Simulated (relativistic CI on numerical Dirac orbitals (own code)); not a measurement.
# Ions with 22 electrons, No⁸⁰⁺ to Bh⁸⁵⁺: levels along an isoelectronic sequence, part 2 of 2

How do the lowest levels of 22-electron ions move as Z rises from 102 to 107? Each ion is run with the same configurations.

Calculated with an in-house relativistic CI code, version 4; Dirac-Coulomb-Breit CI, KLI orbitals optimised for each configuration.

## 5. Db⁸³⁺ (Z = 105)

Settings of the run:

```ini
atom Db  Z=105  charge=83  electrons=22
nucleus A=268  rms_radius_fm=5.9599
hamiltonian dirac-coulomb  breit=on  qed=on  c_scale=1
orbitals kli  potential=per-configuration
slater_scale 1
correlation none
mixing on
configurations
  [Ar] 3d4
  [Ne] 3s2 3p5 3d5
  [Ne] 3s 3p6 3d5
  [Ar] 3d3 4s
  [Ar] 3d3 4p
  [Ar] 3d2 4s2
  [Ar] 3d 4s2 4p
  [Ne] 3p6 3d6
  [Ne] 3p5 3d7
end
```

From the record:

```text
{
  "status": "converged",
  "levels [i, E_cm, J2, conf, term, w_term, jj, w_jj, g, tau_s]": [
    [0, 0, 0, "3s2 3p6 3d4", "3P", 0.62, "3d3/2^4", 0.9988, "-", "-"],
    [1, 2900650.3, 2, "3s2 3p6 3d4", "5D", 0.5084, "3d3/2^3 3d5/2", 0.999, 1.476, 1.878e-09],
    [2, 3023757.9, 8, "3s2 3p6 3d4", "1G", 0.2781, "3d3/2^3 3d5/2", 0.9988, 1.028, "-"],
    [3, 3104207.4, 4, "3s2 3p6 3d4", "1D", 0.2248, "3d3/2^3 3d5/2", 0.996, 1.145, 2.133e-06],
    [4, 3138791, 6, "3s2 3p6 3d4", "3F", 0.3262, "3d3/2^3 3d5/2", 0.9969, 1.065, 0.0001045],
    [5, 5897876.5, 4, "3s2 3p6 3d4", "5D", 0.6289, "3d3/2^2 3d5/2^2", 0.997, 1.345, 1.178e-09],
    [6, 5917341.7, 0, "3s2 3p6 3d4", "5D", 0.6827, "3d3/2^2 3d5/2^2", 0.9982, "-", 9.35e-10],
    [7, 5928474.3, 8, "3s2 3p6 3d4", "3H", 0.4093, "3d3/2^2 3d5/2^2", 0.9986, 1.108, 1.87e-09],
    [8, 5968276, 6, "3s2 3p6 3d4", "5D", 0.4604, "3d3/2^2 3d5/2^2", 0.9952, 1.184, 1.894e-09],
    [9, 5978484.1, 10, "3s2 3p6 3d4", "3H", 0.648, "3d3/2^2 3d5/2^2", 0.9999, 1.065, 4.098e-09],
    [10, 5996974.9, 12, "3s2 3p6 3d4", "1I", 0.5799, "3d3/2^2 3d5/2^2", 0.9996, 1.043, 9.474e-06],
    [11, 6096726.8, 2, "3s2 3p6 3d4", "3D", 0.4815, "3d3/2^2 3d5/2^2", 0.9967, 0.9907, 2.217e-09],
    [12, 6099029.7, 6, "3s2 3p6 3d4", "3F", 0.4391, "3d3/2^2 3d5/2^2", 0.9983, 1.008, 3.167e-09],
    [13, 6104896, 8, "3s2 3p6 3d4", "3G", 0.4821, "3d3/2^2 3d5/2^2", 0.9982, 1.013, 1.135e-08],
    "... 26 more rows left out ..."
  ],
  "n_levels_all": 635,
  "total_energy [Ha]": -31170.055071,
  "configurations [conf, odd, states, E_av_cm, breit_Ha, qed_Ha, corr_Ha]": [
    ["3s2 3p6 3d4", 0, 210, 7.32285e+06, 53.17, 43.75, "-"],
    ["3s2 3p5 3d5", 1, 1512, 1.85011e+07, 52.65, 43.6, "-"],
    ["3s 3p6 3d5", 0, 504, 3.24012e+07, 52.74, 43.04, "-"],
    ["3s2 3p6 3d3 4s", 0, 240, 4.0798e+07, 53.05, 44.02, "-"],
    ["3s2 3p6 3d3 4p", 1, 720, 4.61573e+07, 53.08, 43.82, "-"],
    ["3s2 3p6 3d2 4s2", 0, 45, 7.47382e+07, 52.96, 44.3, "-"],
    ["3s2 3p6 3d 4s2 4p", 1, 60, 1.14343e+08, 52.9, 44.37, "-"],
    ["3p6 3d6", 0, 210, 5.76259e+07, 52.34, 42.33, "-"],
    ["3p5 3d7", 1, 720, 6.87608e+07, 51.85, 42.18, "-"]
  ]
}
```

It took 0.45 s on 1 thread of Intel Xeon Platinum 8375C at 2.90GHz (Ice Lake), shared host.

## 6. Sg⁸⁴⁺ (Z = 106)

Changes to the settings of step 5:

```diff
@@ -1,3 +1,3 @@
-atom Db  Z=105  charge=83  electrons=22
-nucleus A=268  rms_radius_fm=5.9599
+atom Sg  Z=106  charge=84  electrons=22
+nucleus A=269  rms_radius_fm=5.9666
 hamiltonian dirac-coulomb  breit=on  qed=on  c_scale=1
```

From the record:

```text
{
  "status": "converged",
  "levels [i, E_cm, J2, conf, term, w_term, jj, w_jj, g, tau_s]": [
    [0, 0, 0, "3s2 3p6 3d4", "3P", 0.6202, "3d3/2^4", 0.9988, "-", "-"],
    [1, 3033973.5, 2, "3s2 3p6 3d4", "5D", 0.5075, "3d3/2^3 3d5/2", 0.9991, 1.476, 1.645e-09],
    [2, 3157433.9, 8, "3s2 3p6 3d4", "1G", 0.2787, "3d3/2^3 3d5/2", 0.9988, 1.028, "-"],
    [3, 3239671.8, 4, "3s2 3p6 3d4", "1D", 0.2254, "3d3/2^3 3d5/2", 0.9962, 1.144, 1.842e-06],
    [4, 3274544.6, 6, "3s2 3p6 3d4", "3F", 0.3265, "3d3/2^3 3d5/2", 0.9971, 1.064, 9.955e-05],
    [5, 6165416, 4, "3s2 3p6 3d4", "5D", 0.6297, "3d3/2^2 3d5/2^2", 0.9972, 1.345, 1.033e-09],
    [6, 6185590, 0, "3s2 3p6 3d4", "5D", 0.6827, "3d3/2^2 3d5/2^2", 0.9983, "-", 8.21e-10],
    [7, 6195884, 8, "3s2 3p6 3d4", "3H", 0.4094, "3d3/2^2 3d5/2^2", 0.9987, 1.107, 1.638e-09],
    [8, 6236619, 6, "3s2 3p6 3d4", "5D", 0.4597, "3d3/2^2 3d5/2^2", 0.9955, 1.183, 1.659e-09],
    [9, 6245817, 10, "3s2 3p6 3d4", "3H", 0.6477, "3d3/2^2 3d5/2^2", 0.9999, 1.065, 3.591e-09],
    [10, 6263848.4, 12, "3s2 3p6 3d4", "1I", 0.5805, "3d3/2^2 3d5/2^2", 0.9996, 1.042, 7.933e-06],
    [11, 6366815.5, 2, "3s2 3p6 3d4", "3D", 0.4822, "3d3/2^2 3d5/2^2", 0.9969, 0.9894, 1.945e-09],
    [12, 6368303.3, 6, "3s2 3p6 3d4", "3F", 0.4387, "3d3/2^2 3d5/2^2", 0.9984, 1.007, 2.777e-09],
    [13, 6373949.1, 8, "3s2 3p6 3d4", "3G", 0.481, "3d3/2^2 3d5/2^2", 0.9983, 1.012, 9.961e-09],
    "... 26 more rows left out ..."
  ],
  "n_levels_all": 635,
  "total_energy [Ha]": -31918.852396,
  "configurations [conf, odd, states, E_av_cm, breit_Ha, qed_Ha, corr_Ha]": [
    ["3s2 3p6 3d4", 0, 210, 7.64635e+06, 55.11, 45.39, "-"],
    ["3s2 3p5 3d5", 1, 1512, 1.92447e+07, 54.56, 45.23, "-"],
    ["3s 3p6 3d5", 0, 504, 3.37663e+07, 54.65, 44.65, "-"],
    ["3s2 3p6 3d3 4s", 0, 240, 4.17013e+07, 54.99, 45.67, "-"],
    ["3s2 3p6 3d3 4p", 1, 720, 4.73003e+07, 55.01, 45.46, "-"],
    ["3s2 3p6 3d2 4s2", 0, 45, 7.62242e+07, 54.89, 45.96, "-"],
    ["3s2 3p6 3d 4s2 4p", 1, 60, 1.16653e+08, 54.83, 46.03, "-"],
    ["3p6 3d6", 0, 210, 6.00349e+07, 54.23, 43.91, "-"],
    ["3p5 3d7", 1, 720, 7.15894e+07, 53.72, 43.75, "-"]
  ]
}
```

It took 0.46 s on 1 thread of Intel Xeon Platinum 8375C at 2.90GHz (Ice Lake), shared host.

## 7. Bh⁸⁵⁺ (Z = 107)

Changes to the settings of step 6:

```diff
@@ -1,3 +1,3 @@
-atom Sg  Z=106  charge=84  electrons=22
-nucleus A=269  rms_radius_fm=5.9666
+atom Bh  Z=107  charge=85  electrons=22
+nucleus A=270  rms_radius_fm=5.9733
 hamiltonian dirac-coulomb  breit=on  qed=on  c_scale=1
```

From the record:

```text
{
  "status": "converged",
  "levels [i, E_cm, J2, conf, term, w_term, jj, w_jj, g, tau_s]": [
    [0, 0, 0, "3s2 3p6 3d4", "3P", 0.6203, "3d3/2^4", 0.9989, "-", "-"],
    [1, 3171876.2, 2, "3s2 3p6 3d4", "5D", 0.5066, "3d3/2^3 3d5/2", 0.9992, 1.475, 1.443e-09],
    [2, 3295655.8, 8, "3s2 3p6 3d4", "1G", 0.2792, "3d3/2^3 3d5/2", 0.9989, 1.027, "-"],
    [3, 3379696.3, 4, "3s2 3p6 3d4", "1D", 0.2259, "3d3/2^3 3d5/2", 0.9965, 1.143, 1.589e-06],
    [4, 3414860.5, 6, "3s2 3p6 3d4", "3F", 0.3268, "3d3/2^3 3d5/2", 0.9972, 1.063, 9.486e-05],
    [5, 6442129, 4, "3s2 3p6 3d4", "5D", 0.6306, "3d3/2^2 3d5/2^2", 0.9974, 1.345, 9.066e-10],
    [6, 6463014.4, 0, "3s2 3p6 3d4", "5D", 0.6828, "3d3/2^2 3d5/2^2", 0.9984, "-", 7.218e-10],
    [7, 6472435.7, 8, "3s2 3p6 3d4", "3H", 0.4095, "3d3/2^2 3d5/2^2", 0.9988, 1.107, 1.437e-09],
    [8, 6514116.9, 6, "3s2 3p6 3d4", "5D", 0.459, "3d3/2^2 3d5/2^2", 0.9958, 1.183, 1.455e-09],
    [9, 6522275.9, 10, "3s2 3p6 3d4", "3H", 0.6475, "3d3/2^2 3d5/2^2", 0.9999, 1.064, 3.152e-09],
    [10, 6539824.7, 12, "3s2 3p6 3d4", "1I", 0.5811, "3d3/2^2 3d5/2^2", 0.9996, 1.042, 6.655e-06],
    [11, 6646064.2, 2, "3s2 3p6 3d4", "3D", 0.4828, "3d3/2^2 3d5/2^2", 0.9971, 0.9882, 1.708e-09],
    [12, 6646727.3, 6, "3s2 3p6 3d4", "3F", 0.4382, "3d3/2^2 3d5/2^2", 0.9985, 1.006, 2.438e-09],
    [13, 6652130.5, 8, "3s2 3p6 3d4", "3G", 0.48, "3d3/2^2 3d5/2^2", 0.9984, 1.011, 8.758e-09],
    "... 26 more rows left out ..."
  ],
  "n_levels_all": 635,
  "total_energy [Ha]": -32682.579302,
  "configurations [conf, odd, states, E_av_cm, breit_Ha, qed_Ha, corr_Ha]": [
    ["3s2 3p6 3d4", 0, 210, 7.98084e+06, 57.11, 47.06, "-"],
    ["3s2 3p5 3d5", 1, 1512, 2.00171e+07, 56.54, 46.9, "-"],
    ["3s 3p6 3d5", 0, 504, 3.51885e+07, 56.62, 46.3, "-"],
    ["3s2 3p6 3d3 4s", 0, 240, 4.26093e+07, 56.99, 47.36, "-"],
    ["3s2 3p6 3d3 4p", 1, 720, 4.84589e+07, 57.01, 47.14, "-"],
    ["3s2 3p6 3d2 4s2", 0, 45, 7.77086e+07, 56.89, 47.65, "-"],
    ["3s2 3p6 3d 4s2 4p", 1, 60, 1.18967e+08, 56.83, 47.73, "-"],
    ["3p6 3d6", 0, 210, 6.25471e+07, 56.18, 45.53, "-"],
    ["3p5 3d7", 1, 720, 7.45389e+07, 55.65, 45.36, "-"]
  ]
}
```

Wall time 0.45 s (1 thread of Intel Xeon Platinum 8375C at 2.90GHz (Ice Lake), shared host).

## 8. The sequence in one table

```csv
ion,lowest level,LS (%),jj (%),excitation 1 (eV),excitation 2 (eV),excitation 3 (eV)
No⁸⁰⁺,3d4 [3d3/2^4] J=0,62,100,313.32,328.43,337.74
Lr⁸¹⁺,3d4 [3d3/2^4] J=0,62,100,328.22,343.39,352.92
Rf⁸²⁺,3d4 [3d3/2^4] J=0,62,100,343.66,358.87,368.63
Db⁸³⁺,3d4 [3d3/2^4] J=0,62,100,359.63,374.90,384.87
Sg⁸⁴⁺,3d4 [3d3/2^4] J=0,62,100,376.16,391.47,401.67
Bh⁸⁵⁺,3d4 [3d3/2^4] J=0,62,100,393.26,408.61,419.03
```

Levels followed by label (eV):

```
  Z  3d4 [3d3/2^4] J=0  3d4 [3d3/2^2 3d5/2^2] J=2  3d4 [3d3/2^2 3d5/2^2] J=0  3d4 [3d3/2^2 3d5/2^2] J=5  3d4 [3d3/2^2 3d5/2^2] J=6
102               0.00                     638.29                     640.44                     648.32                     650.77
103               0.00                     668.21                     670.45                     678.24                     680.63
104               0.00                     699.18                     701.51                     709.20                     711.54
105               0.00                     731.24                     733.66                     741.24                     743.53
106               0.00                     764.41                     766.92                     774.38                     776.62
107               0.00                     798.72                     801.31                     808.66                     810.83
```

## 9. What came out

The summary covers parts 1 to 2.

```
                        quantity              value
         lowest level, first ion  3d4 [3d3/2^4] J=0
          lowest level, last ion  3d4 [3d3/2^4] J=0
     changes of the lowest level               none
mean jj purity of the low levels              100 %
```

What this shows: The lowest level stays 3d4 [3d3/2^4] J=0 throughout. Only the listed configurations are in the model. NIST names the ground level of No⁸⁰⁺ 5D0. NIST names the ground level of Lr⁸¹⁺ 5D0.
